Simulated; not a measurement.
# Cs2NaLaCl6: relaxation and properties, part 3 of 4

This session takes Cs2NaLaCl6 and sets out to find the equilibrium cell and see whether it has a gap, which orbitals make up the states near it and how charge is shared.

DFT LDA, scalar-relativistic, plane waves, PAW. The steps go on from the part before.

## Step 4: Second relaxation

File input.yaml:

```yaml
crystal:
  lattice:
    - [0.0, 5.3299455475, 5.3299455475]
    - [5.3299455475, 0.0, 5.3299455475]
    - [5.3299455475, 5.3299455475, 0.0]
  atoms:
    - { symbol: Cs, position: [0.75, 0.75, 0.75] }
    - { symbol: Cs, position: [0.25, 0.25, 0.25] }
    - { symbol: Na, position: [0.5, 0.5, 0.5] }
    - { symbol: La, position: [0.0, 0.0, 0.0] }
    - { symbol: Cl, position: [0.7460043876, 0.2539956124, 0.2539956124] }
    - { symbol: Cl, position: [0.2539956124, 0.2539956124, 0.7460043876] }
    - { symbol: Cl, position: [0.2539956124, 0.7460043876, 0.7460043876] }
    - { symbol: Cl, position: [0.2539956124, 0.7460043876, 0.2539956124] }
    - { symbol: Cl, position: [0.7460043876, 0.2539956124, 0.7460043876] }
    - { symbol: Cl, position: [0.7460043876, 0.7460043876, 0.2539956124] }
basis:
  ecutwfc: 420
kpoints:
  mp_grid: { grid: [4, 4, 4] }
hamiltonian:
  xc: lda
scf:
  occupations: { method: gaussian, width: 0.02 }
output:
  forces: true
  stress: true
  eigenvalues: true
relax:
  adjacent_minimum: "off"
  f_tol: 0.005
  max_steps: 80
  cell: { stress_tol: 0.05 }
```

Started as:

```console
dft run input.yaml --threads 4 --pin off --max-ram 10240MiB --backend cpu --events-out ev --progress --plain --runs-dir out
```

Log:

```text
Warning: RAYON_NUM_THREADS=4 ignored (pool sized by the plan → 4); use --threads N
Engine: dft, x86_64-unknown-linux-gnu
Pseudopotentials: kind: paw
Pseudopotential: Cs, paw, valence charge 9, recommended cutoff 420 eV (normal), Cs.paw
Pseudopotential: Na, paw, valence charge 9, recommended cutoff 420 eV (normal), Na.paw
Pseudopotential: La, paw, valence charge 11, recommended cutoff 420 eV (normal), La.paw
Pseudopotential: Cl, paw, valence charge 7, recommended cutoff 420 eV (normal), Cl.paw
Functional definition: SPW92
  exchange = slater_x
  correlation = pw_c
Crystal: 10 atoms, lattice volume = 302.830 Å³
Basis set: ecut = 420 eV, 5961 PW (Γ)
Bands: 50, of which v1, the nominal top of the filled ones, is band 40 counted from 1 (39 counted from 0)
Symmetry: 48 space group operations
Space group: Fm-3m (ITA 225), of the structure as read, at distance tolerance 6.7e-5 Å
k-points: 8 of 64
Non-local potential: Cs, projectors of the file, l = 0: 3, l = 1: 2, l = 2: 2, l = 3: 2
Non-local potential: Na, projectors of the file, l = 0: 3, l = 1: 2, l = 2: 1
Non-local potential: La, projectors of the file, l = 0: 3, l = 1: 2, l = 2: 2, l = 3: 3
Non-local potential: Cl, projectors of the file, l = 0: 2, l = 1: 2, l = 2: 2
PAW form: soft (Blöchl's): semilocal exchange-correlation on the pseudo side does not see the compensation charge
PAW frozen core: Cs, regenerated for the run's functional, and the local potential with it (the file was generated under x = pbe(κ = 0.804, μ = 0.2195149727645171), c = pbe(β = 0.06672455060314922))
PAW frozen core: Na, regenerated for the run's functional, and the local potential with it (the file was generated under x = pbe(κ = 0.804, μ = 0.2195149727645171), c = pbe(β = 0.06672455060314922))
PAW frozen core: La, regenerated for the run's functional, and the local potential with it (the file was generated under x = pbe(κ = 0.804, μ = 0.2195149727645171), c = pbe(β = 0.06672455060314922))
PAW frozen core: Cl, regenerated for the run's functional, and the local potential with it (the file was generated under x = pbe(κ = 0.804, μ = 0.2195149727645171), c = pbe(β = 0.06672455060314922))
PAW one-centre angular grid: Cs, 194 points (default); XC on 64 Gauss nodes
PAW one-centre angular grid: Na, 110 points (default); XC on 64 Gauss nodes
PAW one-centre angular grid: La, 590 points (default); XC on 64 Gauss nodes
PAW one-centre angular grid: Cl, 110 points (default); XC on 64 Gauss nodes
Initial density: superposition of atomic densities (neutral atoms: chi_scale 0, normalization atom), corrected by the library's trained network
Initial wavefunctions: pseudopotential atomic-orbital guess
Functional: x = slater, c = lda
SCF iter   1: F=—  HF=-24838.367820 eV  |F-HF|=—  |Δ(HF+E_count)|=         —  Δρ=6.11e-3  dr2=1.19e-1  ethr=1.77e-3  ⟨swp⟩=8.9  Hψ=1587  notcnv=0
preconditioner: auto → Resta (q_TF=auto, 2.185 Å⁻¹)  ε∞=3.9  [insulator: Δε(μ)=4.649 eV  Ē_g=10.112 eV  σ=0.020 eV  W_gap=1.00  n_scr=58 (ndim 8)  ℏωp=17.3 eV  f_vac=0.028  D(μ)=0.00/eV (n_scr^D=0)  ε∞_Penn≈3.9]
SCF iter   2: F=—  HF=-24838.334690 eV  |F-HF|=—  |Δ(HF+E_count)|=   3.31e-2  Δρ=2.84e-3  dr2=2.18e-2  ethr=1.49e-4  ⟨swp⟩=3.0  Hψ=889  notcnv=0  defer=19
SCF iter   3: F=—  HF=-24838.328930 eV  |F-HF|=—  |Δ(HF+E_count)|=   5.76e-3  Δρ=8.36e-4  dr2=2.13e-3  ethr=2.72e-5  ⟨swp⟩=2.2  Hψ=647  notcnv=0  defer=19
SCF iter   4: F=—  HF=-24838.328551 eV  |F-HF|=—  |Δ(HF+E_count)|=   3.79e-4  Δρ=1.49e-4  dr2=8.09e-5  ethr=2.66e-6  ⟨swp⟩=2.1  Hψ=675  notcnv=0  defer=19
SCF iter   5: F=—  HF=-24838.328476 eV  |F-HF|=—  |Δ(HF+E_count)|=   7.48e-5  Δρ=3.88e-5  dr2=6.95e-6  ethr=1.01e-7  ⟨swp⟩=2.5  Hψ=660  notcnv=0  defer=19
SCF iter   6: F=—  HF=-24838.328478 eV  |F-HF|=—  |Δ(HF+E_count)|=   1.38e-6  Δρ=1.23e-5  dr2=6.61e-7  ethr=8.69e-9  ⟨swp⟩=2.1  Hψ=702  notcnv=0  defer=19
SCF iter   7: F=-24838.328478 eV  HF=-24838.328478 eV  |F-HF|=3.98e-8  |Δ(HF+E_count)|=   5.70e-8  Δρ=4.83e-6  dr2=7.16e-8  ethr=1.25e-10  ⟨swp⟩=9.5  Hψ=1671  notcnv=0
SCF 1 converged in 7 iterations: F = -24838.328478 eV  dr2 = 7.16e-8
relax step   1: F+E_penalty+E_count = -24838.32847752 eV  Δ(F+E_penalty+E_count) = +0.000e0 eV  max|allowed force component| = 4.578e-4 eV/Å  Δτ_max = 0.0000 Å  P = -0.001 GPa  Ω = 302.830 Å³  (7 SCF iters, dr2 threshold 1.00e-7 eV, accepted)
Initial density: handed on by an earlier stage of this run
Initial wavefunctions: pseudopotential atomic-orbital guess (no wavefunctions were taken with the density)
iter 1 solved again at ethr=9.20e-7 eV; its pass at ethr=3.10e-3 eV (dr2=7.36e-4 eV) is discarded
SCF iter   1: F=—  HF=-24838.328560 eV  |F-HF|=—  |Δ(HF+E_count)|=         —  Δρ=4.60e-6  dr2=6.34e-8  ethr=9.20e-7  ⟨swp⟩=3.1  Hψ=2690  notcnv=0
eigensolver tolerance schedule: the retry pair's looser diagonalisation over-reported the residual by 11600.09 of it (diagonalisation noise at an unbounded share of the residual, at the tolerance the schedule requests for it); recorded, not acted on — ethr = c·dr2/N_el stays at c = 1.0e-1
preconditioner: auto → Resta (q_TF=auto, 2.185 Å⁻¹)  ε∞=3.9  [insulator: Δε(μ)=4.890 eV  Ē_g=10.252 eV  σ=0.020 eV  W_gap=1.00  n_scr=58 (ndim 8)  ℏωp=17.3 eV  f_vac=0.023  D(μ)=0.00/eV (n_scr^D=0)  ε∞_Penn≈3.9]
SCF iter   2: F=—  HF=-24838.328478 eV  |F-HF|=—  |Δ(HF+E_count)|=   8.24e-5  Δρ=2.18e-6  dr2=2.88e-8  ethr=7.93e-11  ⟨swp⟩=3.2  Hψ=1006  notcnv=0
SCF iter   3: F=—  HF=-24838.328478 eV  |F-HF|=—  |Δ(HF+E_count)|=   2.73e-9  Δρ=7.85e-7  dr2=5.45e-9  ethr=3.60e-11  ⟨swp⟩=2.0  Hψ=720  notcnv=0
SCF iter   4: F=—  HF=-24838.328478 eV  |F-HF|=—  |Δ(HF+E_count)|=  8.19e-10  Δρ=2.65e-7  dr2=2.49e-10  ethr=6.81e-12  ⟨swp⟩=2.0  Hψ=536  notcnv=0
SCF iter   5: F=-24838.328478 eV  HF=-24838.328478 eV  |F-HF|=1.46e-11  |Δ(HF+E_count)|=  5.82e-11  Δρ=7.87e-8  dr2=1.88e-11  ethr=1.00e-12  ⟨swp⟩=4.6  Hψ=1430  notcnv=0
SCF 2 converged in 5 iterations: F = -24838.328478 eV  dr2 = 1.88e-11
relax step   2: F+E_penalty+E_count = -24838.32847754 eV  Δ(F+E_penalty+E_count) = -2.167e-8 eV  max|allowed force component| = 4.445e-4 eV/Å  Δτ_max = 0.0000 Å  P = -0.001 GPa  Ω = 302.830 Å³  stress off target by 7.01e-4 GPa  SCF on the basis re-selected at this cell (its energy is not comparable with the rows above)  (5 SCF iters)
basis re-selected at this cell: Δ(F+E_penalty+E_count) = -2.167e-8 eV, ΔP = -0.000 GPa vs the last step (what re-selecting the basis moved, of the pressure what is left beyond the Pulay correction that the steps carried, after the strain that the cell walked since its last selection, with what the two solves' SCF thresholds leave and, on support functions, any second-order correction that the steps lacked; it is no measure of the basis error at this ecutwfc). This SCF's stress stands 7.01e-4 GPa from its target on what of the cell is left free (relax.cell.stress_tol is 5.00e-2 GPa) and its largest allowed force component is 4.45e-4 eV/Å (relax.f_tol is 5.00e-3 eV/Å): within both
SCF converged after 5 iterations
Free energy (F): -24838.328478 eV
Harris-Foulkes:  -24838.328478 eV  (|F-HF|=1.46e-11)
Internal energy: -24838.328478 eV  (E = F + TS)
E sigma→0 (E₀):  -24838.328478 eV
Fermi energy:    4.780900 eV
--- Per-component energies (eV) ---
  E_band       = -503.415084
  E_kinetic    = 1568.491172
  E_local      = -3965.154645  (includes V_loc(G=0)·N_el)
  E_nonlocal   = 464.158712
  E_hartree    = 1377.822806
  E_xc         = -1160.127237
  E_vxc        = -1182.287223  (∫ρ·V_xc dr)
  E_paw        = -19047.040053  (= ΣΔE_a)
  E_vpaw       = -144.269353  (= ΣTr[D̂ρ^β])
  E_aug_tail   = 0.000565  (compensation charges beyond the density's cutoff)
  E_ewald      = -4078.627467
  E_core_change = 2.147669  (= ΣΔE_core)
  E_smearing   = -0.000000  (= −TS)
  E_closure    = 0.000000  (closes the sum)
  Σ components = -24838.328478   (vs F -24838.328478, Δ=0.00e0)
--- Forces (eV/Å), atoms counted from 1 ---
  atom   1  Cs     0.00000000     0.00000000    -0.00000000
  atom   2  Cs    -0.00000000    -0.00000000    -0.00000000
  atom   3  Na     0.00000000    -0.00000000    -0.00000000
  atom   4  La    -0.00000000     0.00000000     0.00000000
  atom   5  Cl     0.00044450    -0.00000000     0.00000000
  atom   6  Cl    -0.00000000    -0.00000000     0.00044450
  atom   7  Cl    -0.00044450     0.00000000     0.00000000
  atom   8  Cl     0.00000000     0.00044450    -0.00000000
  atom   9  Cl    -0.00000000    -0.00044450     0.00000000
  atom  10  Cl    -0.00000000     0.00000000    -0.00044450
  max |Σ_I F_I| component: 1.13e-17 eV/Å
--- Stress (GPa, compression-positive) ---
       -0.000701       0.000000       0.000000
       -0.000000      -0.000701       0.000000
       -0.000000      -0.000000      -0.000701
  P = ⅓ Tr σ = -0.0007 GPa (-0.007 kbar)
--- Band table (eV; the first three rows and the last of 8) ---
  k-point 0: bands = ["-45.6373", "-27.4645", "-18.1767", "-18.1767", "-18.1767", "-16.6227", "-16.6086", "-11.9877", "-11.9877", "-11.9877", "-10.4281", "-10.1410", "-10.1410", "-9.3626", "-9.3626", "-9.3626", "-3.5529", "-3.5529", "-3.5529", "-3.4106", "-3.4106", "-3.4106", "-0.1138", "0.8579", "0.8579", "0.8820", "0.8820", "0.8820", "1.1482", "1.1482", "1.1482", "1.7260", "1.7260", "1.7260", "2.1105", "2.1105", "2.1105", "2.3357", "2.3357", "2.3357", "7.2260", "7.3414", "7.3414", "7.3414", "7.4142", "7.4142", "7.4142", "7.4289", "7.4289", "7.4289"]
  k-point 1: bands = ["-45.6373", "-27.4645", "-18.1768", "-18.1767", "-18.1767", "-16.6204", "-16.6104", "-12.0049", "-11.9844", "-11.9844", "-10.3531", "-10.1722", "-10.1722", "-9.4444", "-9.3313", "-9.3313", "-3.5153", "-3.5153", "-3.4663", "-3.4141", "-3.4141", "-3.3715", "0.0941", "0.6117", "0.6117", "0.7541", "0.9479", "0.9479", "0.9975", "1.4433", "1.4433", "1.5776", "1.5776", "1.7205", "1.8057", "2.0622", "2.0622", "2.2038", "2.2038", "2.2370", "7.2360", "7.3139", "7.3139", "7.3538", "7.3682", "7.4320", "7.4320", "7.6099", "7.6404", "7.6404"]
  k-point 2: bands = ["-45.6373", "-27.4645", "-18.1768", "-18.1767", "-18.1767", "-16.6152", "-16.6149", "-12.0215", "-11.9812", "-11.9812", "-10.2637", "-10.2013", "-10.2013", "-9.5411", "-9.3021", "-9.3021", "-3.4508", "-3.4508", "-3.4437", "-3.4437", "-3.3527", "-3.3527", "0.3408", "0.4758", "0.4758", "0.7089", "1.0308", "1.0478", "1.0985", "1.0985", "1.2724", "1.2724", "1.7998", "1.7998", "1.9696", "1.9696", "1.9863", "2.0278", "2.0278", "2.0377", "7.2445", "7.3076", "7.3076", "7.3538", "7.3659", "7.4495", "7.4495", "7.7666", "7.8060", "7.8060"]
  k-point 7: bands = ["-45.6373", "-27.4645", "-18.1768", "-18.1768", "-18.1767", "-16.6149", "-16.6149", "-11.9970", "-11.9906", "-11.9906", "-10.3164", "-10.2455", "-10.1618", "-9.3710", "-9.3640", "-9.3640", "-3.4133", "-3.4133", "-3.4085", "-3.4069", "-3.3593", "-3.3563", "0.0142", "0.4574", "0.6778", "0.6778", "0.8897", "1.2192", "1.2192", "1.2698", "1.4973", "1.4973", "1.5316", "1.5345", "1.6867", "1.7774", "1.8394", "1.8394", "2.1219", "2.1219", "7.2560", "7.3212", "7.3366", "7.3366", "7.3923", "7.3923", "7.4240", "7.9150", "7.9150", "8.1721"]
--- Relaxed structure (1 steps of the walk, 1 accepted, 1 SCFs on fresh bases) ---
  F+E_penalty+E_count = -24838.32847754 eV   max|allowed force component| = 4.445e-4 eV/Å   (the final SCF, on the basis selected at the relaxed cell)
  cell:  # Å, volume = 302.8296 Å³
    - [0.0, 5.3299455475, 5.3299455475]
    - [5.3299455475, 0.0, 5.3299455475]
    - [5.3299455475, 5.3299455475, 0.0]
  atoms:
    - { symbol: Cs, position: [0.75, 0.75, 0.75] }
    - { symbol: Cs, position: [0.24999999999999997, 0.24999999999999997, 0.24999999999999997] }
    - { symbol: Na, position: [0.49999999999999994, 0.49999999999999994, 0.49999999999999994] }
    - { symbol: La, position: [0.0, 0.0, 0.0] }
    - { symbol: Cl, position: [0.7460043875999999, 0.2539956124, 0.25399561240000007] }
    - { symbol: Cl, position: [0.2539956124, 0.2539956124, 0.7460043875999999] }
    - { symbol: Cl, position: [0.2539956124, 0.7460043875999999, 0.7460043875999998] }
    - { symbol: Cl, position: [0.2539956124, 0.7460043875999999, 0.25399561240000007] }
    - { symbol: Cl, position: [0.7460043875999999, 0.2539956124, 0.7460043875999998] }
    - { symbol: Cl, position: [0.7460043875999999, 0.7460043875999999, 0.2539956124] }
```

Run time: 17 s. Hardware: 4 threads of Intel Xeon at 2.50GHz (Skylake/Cascade Lake), shared host; peak memory 0.81 GiB.

Step by step:

```csv
step,energy from step 1 (eV/cell),largest force component (eV/Å),pressure (GPa),volume (Å³)
1,0.0000,0.0005,0.00,302.83
2,0.0000,0.0004,0.00,302.83
```

Step 1 is the start. Step 2 repeats the geometry before it on a plane-wave basis chosen anew for that cell, so its energy need not be comparable with the rows above.

Lengths and angles in the start's conventional setting:

|  | before | after | change |
| --- | --- | --- | --- |
| a (Å) | 10.660 | 10.660 | 0.0 % |
| b (Å) | 10.660 | 10.660 | 0.0 % |
| c (Å) | 10.660 | 10.660 | 0.0 % |
| volume (Å³/atom) | 30.28 | 30.28 | 0.0 % |
| shortest distance (Å) | 2.622 | 2.622 | 0.0 % |
| space group (0.01 Å) | Fm-3m | Fm-3m | same |

The run keeps the 48 symmetry operations of the start, so it could not have lowered the symmetry.

(Continued in part 4 of 4.)
